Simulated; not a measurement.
# TlI: from bands to localised orbitals

Aim: build maximally localised Wannier functions for TlI from several sets of trial orbitals, and check spreads and centres, and how well the models interpolate the bands. Plan: PBE, anion s p, 4×4×4; PBE, anion s p, 4×4×2; PBE, anion s p, 6×6×4; PBE, anion p, 4×4×4; PBE, all s p, disentangled, 4×4×4; PBE, cation s and anion p, disentangled, 4×4×4; r2SCAN, anion s p, 4×4×4; r2SCAN, all s p, disentangled, 4×4×4; r2SCAN, cation s and anion p, disentangled, 4×4×4 (level, trial orbitals, Wannier mesh).

Computed with an electronic-structure code (plane waves, PAW, unless a step's input says otherwise).

4 further runs of the same task are left out: 4 that didn't finish. Runs told in other sessions of the task aren't counted.

## 1. The starting structure

Symmetry: Cmcm, No. 63, orthorhombic system. Conventional cell: a = 4.574 Å, b = 12.842 Å, c = 5.202 Å, α = 90.00°, β = 90.00°, γ = 90.00°. Around Tl (site symmetry m2m) lie 7 I at 3.32 to 3.85 Å and 2 Tl at 3.73 Å. I (site symmetry m2m) has 5 Tl at 3.32 to 3.49 Å in its first shell of neighbours.

As a file:

```cif
data_structure
_symmetry_space_group_name_H-M 'Cmcm'
_symmetry_Int_Tables_number 63
_cell_length_a 4.5744
_cell_length_b 12.8422
_cell_length_c 5.2016
_cell_angle_alpha 90.000
_cell_angle_beta 90.000
_cell_angle_gamma 90.000
_cell_volume 305.57
loop_
_atom_site_label
_atom_site_type_symbol
_atom_site_symmetry_multiplicity
_atom_site_Wyckoff_symbol
_atom_site_fract_x
_atom_site_fract_y
_atom_site_fract_z
_atom_site_occupancy
Tl1 Tl 4 c 0.50000 0.89601 0.25000 1
I1 I 4 c 0.50000 0.63750 0.25000 1
```

The cell was relaxed beforehand with r2SCAN+rVV10; those runs aren't shown. No run includes spin-orbit coupling, which matters for I, Tl.

## 2. PBE, anion s p, 4×4×4

input.yaml

```yaml
crystal:
  lattice:
    - [2.2872052395, -6.4211158992, 0.0]
    - [2.2872052395, 6.4211158992, 0.0]
    - [0.0, 0.0, 5.2016215219]
  atoms:
    - { symbol: Tl, position: [0.6039909166, 0.3960090834, 0.25] }
    - { symbol: Tl, position: [0.3960090834, 0.6039909166, 0.75] }
    - { symbol: I, position: [0.8624956118, 0.1375043882, 0.25] }
    - { symbol: I, position: [0.1375043882, 0.8624956118, 0.75] }
kpoints:
  mp_grid: { grid: [6, 6, 4] }
  band_path:
    path:
      - [[0.0, 0.0, 0.0], [-0.5, 0.5, 0.0], [-0.2817197141843, 0.7182802858157, 0.0]]
      - [[0.2817197141843, 0.2817197141843, 0.0], [0.0, 0.0, 0.0], [0.0, 0.0, 0.5], [0.2817197141843, 0.2817197141843, 0.5]]
      - [[-0.2817197141843, 0.7182802858157, 0.5], [-0.5, 0.5, 0.5], [-0.5, 0.5, 0.0]]
      - [[0.0, 0.0, 0.0], [-1.952594602663e-17, 0.5, 0.0], [-1.952594602663e-17, 0.5, 0.5], [0.0, 0.0, 0.5], [-0.5, 0.5, 0.5]]
    npoints: 10
hamiltonian:
  xc: pbe
scf:
  occupations: { method: fixed }
  n_extra_bands: 6
output:
  forces: false
  stress: false
  eigenvalues: true
  wannier:
    kmesh: [4, 4, 4]
    projections: [{ species: I, l: s, shell: 5 }, { species: I, l: p, shell: 5 }]
    minimise: true
    write_hr: true
    conv_tol: 1.0e-08
    max_iter: 3000
  write_density: true
  write_potential: true
  elf: true
  volumetric_format: npy
```

Launch:

```sh
$ dft run input.yaml --threads 4 --pin off --max-ram 3686MiB --backend cpu --events-out ev --progress --plain --runs-dir out
```

Log:

```text
Warning: RAYON_NUM_THREADS=4 ignored (pool sized by the plan → 4); use --threads N
scf.n_extra_bands = 6 over 30 filled bands (N_el = 60.0): the run solves 36 bands
Engine: dft, aarch64-unknown-linux-gnu
Pseudopotentials: kind: paw
Pseudopotential: Tl, paw, valence charge 13, recommended cutoff 420 eV (normal), Tl.paw
Pseudopotential: I, paw, valence charge 17, recommended cutoff 420 eV (normal), I.paw
Functional definition: PBE
  parameter kappa = 0.804
  parameter beta = 0.06672455060314922
  exchange = pbe_x(kappa = kappa, mu = beta*pi^2/3)
  correlation = pbe_c(beta = beta)
Crystal: 4 atoms, lattice volume = 152.786 Å³
Basis set: ecut = 420 eV, 3019 PW (Γ)
Bands: 36, of which v1, the nominal top of the filled ones, is band 30 counted from 1 (29 counted from 0)
Symmetry: 8 space group operations
Space group: Cmcm (ITA 63), of the structure as read, at distance tolerance 5.3e-5 Å
k-points: 39 of 144
Non-local potential: Tl, projectors of the file, l = 0: 2, l = 1: 2, l = 2: 2, l = 3: 1
Non-local potential: I, projectors of the file, l = 0: 2, l = 1: 2, l = 2: 2, l = 3: 2
PAW form: soft (Blöchl's): semilocal exchange-correlation on the pseudo side does not see the compensation charge
PAW one-centre angular grid: Tl, 590 points (default); XC on 64 Gauss nodes
PAW one-centre angular grid: I, 590 points (default); XC on 64 Gauss nodes
Initial density: superposition of atomic densities (neutral atoms: chi_scale 0, normalization atom), corrected by the library's trained network
Initial wavefunctions: pseudopotential atomic-orbital guess
Functional: x = pbe(κ = 0.804, μ = 0.2195149727645171), c = pbe(β = 0.06672455060314922)
SCF iter   1: F=—  HF=-37916.694945 eV  |F-HF|=—  |Δ(HF+E_count)|=         —  Δρ=7.54e-4  dr2=1.41e-3  ethr=1.77e-3  ⟨swp⟩=5.5  Hψ=4793  notcnv=0  defer=154
preconditioner: auto → Resta (q_TF=auto, 2.335 Å⁻¹)  ε∞=3.7  [insulator: Δε(μ)=2.324 eV  Ē_g=11.485 eV  n_scr=30 (ndim 8)  ℏωp=19.0 eV  f_vac=0.033  ε∞_Penn≈3.7]
SCF iter   2: F=—  HF=-37916.691670 eV  |F-HF|=—  |Δ(HF+E_count)|=   3.28e-3  Δρ=4.42e-4  dr2=4.59e-4  ethr=2.35e-6  ⟨swp⟩=2.8  Hψ=3041  notcnv=0  defer=156
SCF iter   3: F=—  HF=-37916.691747 eV  |F-HF|=—  |Δ(HF+E_count)|=   7.74e-5  Δρ=1.80e-4  dr2=6.26e-5  ethr=7.66e-7  ⟨swp⟩=2.6  Hψ=2574  notcnv=0  defer=156
SCF iter   4: F=—  HF=-37916.691787 eV  |F-HF|=—  |Δ(HF+E_count)|=   4.03e-5  Δρ=6.54e-5  dr2=1.04e-5  ethr=1.04e-7  ⟨swp⟩=2.0  Hψ=1646  notcnv=0  defer=147
SCF iter   5: F=—  HF=-37916.691792 eV  |F-HF|=—  |Δ(HF+E_count)|=   4.82e-6  Δρ=2.04e-5  dr2=7.08e-7  ethr=1.73e-8  ⟨swp⟩=2.0  Hψ=2114  notcnv=0  defer=152
SCF iter   6: F=-37916.691792 eV  HF=-37916.691792 eV  |F-HF|=3.22e-8  |Δ(HF+E_count)|=   1.67e-7  Δρ=4.41e-6  dr2=3.26e-8  ethr=1.67e-10  ⟨swp⟩=9.1  Hψ=6754  notcnv=0
SCF 1 converged in 6 iterations: F = -37916.691792 eV  dr2 = 3.26e-8
NSCF: frozen V_eff on 114 k-points
NSCF: frozen V_eff on 25 k-points
the Wannier pass solved 25 of the 64 points of its mesh, and has the states at the others by symmetry: states obtained by the crystal's operations at points that were solved too leave a residual of 3.82e-13 eV (read by the count's bands and the next), within 1.67e-5 eV
SCF converged after 6 iterations
Free energy (F): -37916.691792 eV
Harris-Foulkes:  -37916.691792 eV  (|F-HF|=3.22e-8)
Internal energy: -37916.691792 eV  (E = F + TS)
E sigma→0 (E₀):  -37916.691792 eV
Fermi energy:    5.762781 eV
--- Per-component energies (eV) ---
  E_band       = -809.777624
  E_kinetic    = 1041.129771
  E_local      = -5950.064459  (includes V_loc(G=0)·N_el)
  E_nonlocal   = 453.959763
  E_hartree    = 2779.519887
  E_xc         = -718.389019
  E_vxc        = -541.724905  (∫ρ·V_xc dr)
  E_paw        = -29956.750230  (= ΣΔE_a)
  E_vpaw       = -1372.114068  (= ΣTr[D̂ρ^β])
  E_aug_tail   = 0.000068  (compensation charges beyond the density's cutoff)
  E_ewald      = -5566.097573
  E_smearing   = -0.000000  (= −TS)
  E_closure    = -0.000000  (closes the sum)
  Σ components = -37916.691792   (vs F -37916.691792, Δ=0.00e0)
--- Band table (eV; the first three rows and the last of 39) ---
  k-point 0: bands = ["-37.9849", "-37.9848", "-37.9831", "-37.9827", "-37.9823", "-37.9823", "-37.9765", "-37.9764", "-37.9762", "-37.9761", "-5.9819", "-5.6427", "-4.4223", "-4.3759", "-4.3287", "-4.3175", "-4.3118", "-4.2911", "-4.2861", "-4.2788", "-4.2126", "-4.1196", "1.3410", "1.8970", "3.0590", "3.4942", "4.6200", "4.6814", "4.7017", "5.0991", "10.4278", "10.5863", "10.8029", "10.9813", "11.6251", "12.0615"]
  k-point 1: bands = ["-37.9849", "-37.9848", "-37.9830", "-37.9828", "-37.9823", "-37.9823", "-37.9765", "-37.9764", "-37.9762", "-37.9761", "-5.8789", "-5.6321", "-4.4086", "-4.3743", "-4.3434", "-4.3329", "-4.3038", "-4.2867", "-4.2841", "-4.2777", "-4.2363", "-4.1744", "1.0679", "1.1948", "3.1812", "4.3203", "4.7903", "4.8622", "5.0153", "5.2321", "9.3099", "10.1055", "10.1450", "10.6198", "11.0393", "11.6648"]
  k-point 2: bands = ["-37.9848", "-37.9848", "-37.9829", "-37.9829", "-37.9823", "-37.9823", "-37.9764", "-37.9764", "-37.9761", "-37.9761", "-5.6947", "-5.6947", "-4.3817", "-4.3817", "-4.3504", "-4.3504", "-4.2826", "-4.2826", "-4.2758", "-4.2758", "-4.2637", "-4.2637", "0.7930", "0.7930", "3.7898", "3.7898", "5.0134", "5.0134", "5.7628", "5.7628", "8.7604", "8.7604", "9.7319", "9.7319", "11.4748", "11.4748"]
  k-point 38: bands = ["-37.9848", "-37.9848", "-37.9829", "-37.9829", "-37.9823", "-37.9823", "-37.9764", "-37.9764", "-37.9761", "-37.9761", "-5.6453", "-5.6453", "-4.3726", "-4.3726", "-4.3400", "-4.3400", "-4.3185", "-4.3185", "-4.2848", "-4.2848", "-4.2818", "-4.2818", "0.3790", "0.3790", "4.9393", "4.9393", "5.1056", "5.1056", "5.7111", "5.7111", "8.1377", "8.1377", "10.1872", "10.1872", "10.5040", "10.5040"]
Wannier search: line search 1 of at most 3000: gauge-dependent spread (as the search counts it) 3.8915912 Å², largest recent change 3.4e-1 Å² and fall left 1.7e-2 Å² against conv_tol 1.0e-8 Å², 0 stops escaped
```

It took 14 s on 4 threads of Arm Neoverse N1, shared host; peak memory 0.64 GiB.

wannier.win, as written (k points left out):

```
! dft wannier90 interface
! projections by site (counted from 0) and shell: 2 5S, 3 5S, 2 5P, 3 5P
! states of the run's bands (counted from 1): 11-12, 25-30
! their least projectability: 0.4313
num_bands = 8
num_wann  = 8
num_iter  = 2000
conv_tol = 1e-8
conv_window = 5
guiding_centres = true
write_hr = true

begin unit_cell_cart
Ang
  2.2872052395  -6.4211158992  0.0
  2.2872052395  6.4211158992  0.0
  0.0  0.0  5.2016215219
end unit_cell_cart

begin atoms_frac
Tl  0.6039909166  0.3960090834  0.25
Tl  0.3960090834  0.6039909166  0.75
I  0.8624956118  0.1375043882  0.25
I  0.1375043882  0.8624956118  0.75
end atoms_frac

mp_grid = 4 4 4
```

wannier.win names the bands that the functions span: 11-12, 25-30 (counted from 1; 30 are filled).

The head of wannier.spreads.toml:

```toml
omega_i_ang2 = 26.18756182315198
omega_d_ang2 = 0.025220794220622723
omega_od_ang2 = 2.2110228897933095
omega_total_ang2 = 28.423805507165913
least_projectability = 0.43133328459889075
b_vectors_match_mmn = true
n_iter = 42
converged = true
rejected_fitted_steps = 1
```

The functions (centres in Å, on-site energies from the top of the filled bands):

| n | x | y | z | spread (Å²) | on-site (eV) | nearest atoms | distance (Å) |
| --- | --- | --- | --- | --- | --- | --- | --- |
| 1 | 2.287 | -4.804 | 0.825 | 3.739 | -3.595 | I3 | 0.50 |
| 2 | 1.828 | 4.847 | 4.128 | 3.459 | -4.131 | I4 | 0.55 |
| 3 | 2.747 | -4.847 | 1.527 | 3.459 | -4.131 | I3 | 0.55 |
| 4 | 1.828 | -4.847 | 1.527 | 3.459 | -4.131 | I3 | 0.55 |
| 5 | 2.287 | -3.956 | 1.311 | 3.555 | -3.605 | I3 | 0.70 |
| 6 | 2.287 | 4.804 | 3.426 | 3.739 | -3.595 | I4 | 0.50 |
| 7 | 2.747 | 4.847 | 4.128 | 3.459 | -4.131 | I4 | 0.55 |
| 8 | 2.287 | 3.956 | 3.911 | 3.555 | -3.605 | I4 | 0.70 |

The largest hoppings ⟨m, 0|H|n, R⟩, one of each Hermitian pair (signs follow the phases of the functions):

| m | n | R | distance (Å) | t (eV) |
| --- | --- | --- | --- | --- |
| 2 | 7 | 0 0 0 | 0.92 | -2.815 |
| 3 | 4 | 0 0 0 | 0.92 | -2.815 |
| 4 | 5 | 0 0 0 | 1.03 | 2.557 |
| 2 | 8 | 0 0 0 | 1.03 | 2.557 |
| 7 | 8 | 0 0 0 | 1.03 | 2.557 |
| 3 | 5 | 0 0 0 | 1.03 | 2.557 |
| 1 | 4 | 0 0 0 | 0.84 | -2.528 |
| 2 | 6 | 0 0 0 | 0.84 | 2.528 |
| 6 | 7 | 0 0 0 | 0.84 | 2.528 |
| 1 | 3 | 0 0 0 | 0.84 | -2.528 |
| 1 | 5 | 0 0 0 | 0.98 | 2.298 |
| 6 | 8 | 0 0 0 | 0.98 | -2.298 |
| 7 | 6 | 1 1 1 | 6.10 | -0.167 |
| 1 | 4 | 1 1 -1 | 6.10 | 0.167 |

Interpolated bands at the corners of the path, eV from the top of the filled bands:

| point | e1 | e2 | e3 | e4 | e5 | e6 | e7 | e8 |
| --- | --- | --- | --- | --- | --- | --- | --- | --- |
| Γ | -11.83 | -11.49 | -2.79 | -2.36 | -1.23 | -1.17 | -1.15 | -0.75 |
| Y | -11.63 | -11.60 | -1.84 | -1.77 | -1.64 | -0.79 | -0.76 | -0.39 |
| C_0 | -11.49 | -11.41 | -1.84 | -1.28 | -1.10 | -0.95 | -0.65 | -0.34 |
| Σ_0 | -11.49 | -11.41 | -1.84 | -1.28 | -1.10 | -0.95 | -0.65 | -0.34 |
| Γ | -11.83 | -11.49 | -2.79 | -2.36 | -1.23 | -1.17 | -1.15 | -0.75 |
| Z | -11.55 | -11.55 | -2.06 | -2.06 | -0.84 | -0.84 | -0.09 | -0.09 |
| A_0 | -11.53 | -11.53 | -2.85 | -2.85 | -1.70 | -1.70 | -0.95 | -0.95 |
| E_0 | -11.53 | -11.53 | -2.85 | -2.85 | -1.70 | -1.70 | -0.95 | -0.95 |
| T | -11.50 | -11.50 | -0.91 | -0.91 | -0.74 | -0.74 | -0.14 | -0.14 |
| Y | -11.63 | -11.60 | -1.84 | -1.77 | -1.64 | -0.79 | -0.76 | -0.39 |
| Γ | -11.83 | -11.49 | -2.79 | -2.36 | -1.23 | -1.17 | -1.15 | -0.75 |
| S | -11.51 | -11.38 | -1.65 | -1.32 | -1.20 | -1.00 | -0.85 | -0.32 |
| R | -11.53 | -11.53 | -2.63 | -2.63 | -2.28 | -2.28 | -0.86 | -0.86 |
| Z | -11.55 | -11.55 | -2.06 | -2.06 | -0.84 | -0.84 | -0.09 | -0.09 |
| T | -11.50 | -11.50 | -0.91 | -0.91 | -0.74 | -0.74 | -0.14 | -0.14 |

Along the path each interpolated band stays within 0.00, 0.00, 0.05, 0.05, 0.02, 0.03, 0.07, 0.07 eV of the nearest computed level, from the lowest band up.

The maps below are laid out on this run's own conventional cell (a, b, c = 4.574, 12.842, 5.202 Å).

Density in a lattice plane of the grid's cell (edges 12.84 and 5.20 Å, at 0.000 of the third edge), which holds Tl and I.

Ten even steps from ' ' (0.01 e/Å³) to '@' (16.73 e/Å³):
```
                            ....        ....    
                            ----        **@@..  
                            ....        ....    
                                                
      ....        ....                          
    ..@@**        ----                          
      ....        ....                          
                                                
```
Columns run along the first of these edges and rows up along the second, over one cell in 24 and 8 even steps from the bottom left corner. Atoms in the plane (fractional): Tl at (0.40, 0.25), Tl at (0.60, 0.75), I at (0.14, 0.25), I at (0.86, 0.75).

ELF in the same plane.

Ten even steps from ' ' (0.01) to '@' (0.76):
```
::  ..::::..            --++====++..**@@##**%%@@
++                      ==++    ++::##%%::==##@@
::  ..::::..            --++====++..**@@##**%%@@
  --@@@@@@%%::  ::--==::  ::==--::  ::%%@@@@@@--
::@@%%**##@@**..++====++--            ..::::..  
++@@##==::%%##::++    ++==                      
::@@%%**##@@**..++====++--            ..::::..  
  --@@@@@@%%::  ::--==::  ::==--::  ::%%@@@@@@--
```
Columns run along the first of these edges and rows up along the second, over one cell in 24 and 8 even steps from the bottom left corner. Atoms in the plane (fractional): Tl at (0.40, 0.25), Tl at (0.60, 0.75), I at (0.14, 0.25), I at (0.86, 0.75).

Both are smooth fields of the valence electrons: close to the nuclei they are not physical.

Outside the cores ELF peaks at 0.77 beside I, off the lines to its neighbours, 1.3 Å from I.

## 3. PBE, anion s p, 4×4×2

Edit input.yaml of step 2 so:

```diff
@@ -29,3 +29,3 @@
   wannier:
-    kmesh: [4, 4, 4]
+    kmesh: [4, 4, 2]
     projections: [{ species: I, l: s, shell: 5 }, { species: I, l: p, shell: 5 }]
@@ -35,5 +35 @@
     max_iter: 3000
-  write_density: true
-  write_potential: true
-  elf: true
-  volumetric_format: npy
```

Launch:

```sh
$ dft run input.yaml --threads 4 --pin off --max-ram 3686MiB --backend cpu --events-out ev --progress --plain --runs-dir out
```

Log, shortened:

```text
Warning: RAYON_NUM_THREADS=4 ignored (pool sized by the plan → 4); use --threads N
scf.n_extra_bands = 6 over 30 filled bands (N_el = 60.0): the run solves 36 bands
[...]
[... 4 set-up lines as earlier in the session ...]
[...]
Crystal: 4 atoms, lattice volume = 152.786 Å³
[...]
SCF converged after 6 iterations
Free energy (F): -37916.691792 eV
[...]
E sigma→0 (E₀):  -37916.691792 eV
Fermi energy:    5.762781 eV
[...]
--- Band table (eV; the first three rows and the last of 39) ---
[...]
Wannier search: line search 1 of at most 3000: gauge-dependent spread (as the search counts it) 4.0932564 Å², largest recent change 9.7e-2 Å² and fall left 2.7e-3 Å² against conv_tol 1.0e-8 Å², 0 stops escaped
```

It took 12 s on 4 threads of Arm Neoverse N1, shared host; peak memory 0.58 GiB.

wannier.win names the bands that the functions span: 11-12, combinations of 23-30 (counted from 1; 30 are filled). Combinations are drawn from entangled bands, so such a model needn't follow any one band.

The head of wannier.spreads.toml:

```toml
omega_i_ang2 = 17.685614777293495
omega_d_ang2 = 0.01397671453616702
omega_od_ang2 = 2.0115318140564242
omega_total_ang2 = 19.711123305886087
least_projectability = 0.8178348826661397
b_vectors_match_mmn = true
n_iter = 58
converged = true
rejected_fitted_steps = 2
```

The functions (centres in Å, on-site energies from the top of the filled bands):

| n | x | y | z | spread (Å²) | on-site (eV) | nearest atoms | distance (Å) |
| --- | --- | --- | --- | --- | --- | --- | --- |
| 1 | 2.764 | -4.867 | 1.061 | 2.440 | -4.227 | I3 | 0.57 |
| 2 | 2.764 | 4.867 | 4.140 | 2.440 | -4.227 | I4 | 0.57 |
| 3 | 2.287 | -4.768 | 1.865 | 2.373 | -3.746 | I3 | 0.58 |
| 4 | 1.810 | -4.867 | 1.061 | 2.440 | -4.227 | I3 | 0.57 |
| 5 | 2.287 | -4.029 | 1.259 | 2.602 | -4.097 | I3 | 0.63 |
| 6 | 2.287 | 4.768 | 3.336 | 2.373 | -3.746 | I4 | 0.58 |
| 7 | 1.810 | 4.867 | 4.140 | 2.440 | -4.227 | I4 | 0.57 |
| 8 | 2.287 | 4.029 | 3.943 | 2.602 | -4.097 | I4 | 0.63 |

Along the path each interpolated band stays within 0.01, 0.01, 2.09, 2.07, 0.68, 0.64, 0.32, 0.32 eV of the nearest computed level, from the lowest band up.

Misses of an eV or more mean that the model does not follow those bands.

## 4. PBE, anion s p, 6×6×4

Edit input.yaml of step 3 so:

```diff
@@ -29,3 +29,3 @@
   wannier:
-    kmesh: [4, 4, 2]
+    kmesh: [6, 6, 4]
     projections: [{ species: I, l: s, shell: 5 }, { species: I, l: p, shell: 5 }]
```

Launch:

```sh
$ dft run input.yaml --threads 4 --pin off --max-ram 3686MiB --backend cpu --events-out ev --progress --plain --runs-dir out
```

Log, shortened:

```text
Warning: RAYON_NUM_THREADS=4 ignored (pool sized by the plan → 4); use --threads N
scf.n_extra_bands = 6 over 30 filled bands (N_el = 60.0): the run solves 36 bands
[...]
[... 4 set-up lines as earlier in the session ...]
[...]
Crystal: 4 atoms, lattice volume = 152.786 Å³
[...]
SCF converged after 6 iterations
Free energy (F): -37916.691792 eV
[...]
E sigma→0 (E₀):  -37916.691792 eV
Fermi energy:    5.762781 eV
[...]
--- Band table (eV; the first three rows and the last of 39) ---
[...]
Wannier search: line search 1 of at most 3000: gauge-dependent spread (as the search counts it) 3.8381978 Å², largest recent change 4.5e-1 Å² and fall left 1.9e-2 Å² against conv_tol 1.0e-8 Å², 0 stops escaped
```

Wall time 18 s (4 threads of Arm Neoverse N1, shared host); peak memory 0.58 GiB.

wannier.win names the bands that the functions span: 11-12, 25-30 (counted from 1; 30 are filled).

The head of wannier.spreads.toml:

```toml
omega_i_ang2 = 27.56049334514364
omega_d_ang2 = 0.026595268560911444
omega_od_ang2 = 2.0948430068077863
omega_total_ang2 = 29.681931620512337
least_projectability = 0.431333284549077
b_vectors_match_mmn = true
n_iter = 44
converged = true
rejected_fitted_steps = 2
```

The functions (centres in Å, on-site energies from the top of the filled bands):

| n | x | y | z | spread (Å²) | on-site (eV) | nearest atoms | distance (Å) |
| --- | --- | --- | --- | --- | --- | --- | --- |
| 1 | 1.841 | -4.845 | 1.525 | 3.605 | -4.125 | I3 | 0.53 |
| 2 | 2.733 | 4.845 | 4.126 | 3.605 | -4.125 | I4 | 0.53 |
| 3 | 2.287 | -4.803 | 0.830 | 3.897 | -3.531 | I3 | 0.49 |
| 4 | 2.733 | -4.845 | 1.525 | 3.605 | -4.125 | I3 | 0.53 |
| 5 | 2.287 | -3.953 | 1.311 | 3.734 | -3.681 | I3 | 0.70 |
| 6 | 2.287 | 4.803 | 3.430 | 3.897 | -3.531 | I4 | 0.49 |
| 7 | 1.841 | 4.845 | 4.126 | 3.605 | -4.125 | I4 | 0.53 |
| 8 | 2.287 | 3.953 | 3.912 | 3.734 | -3.681 | I4 | 0.70 |

Along the path each interpolated band stays within 0.00, 0.00, 0.01, 0.04, 0.02, 0.03, 0.03, 0.04 eV of the nearest computed level, from the lowest band up.

(Part 1 of 4 ends here.)
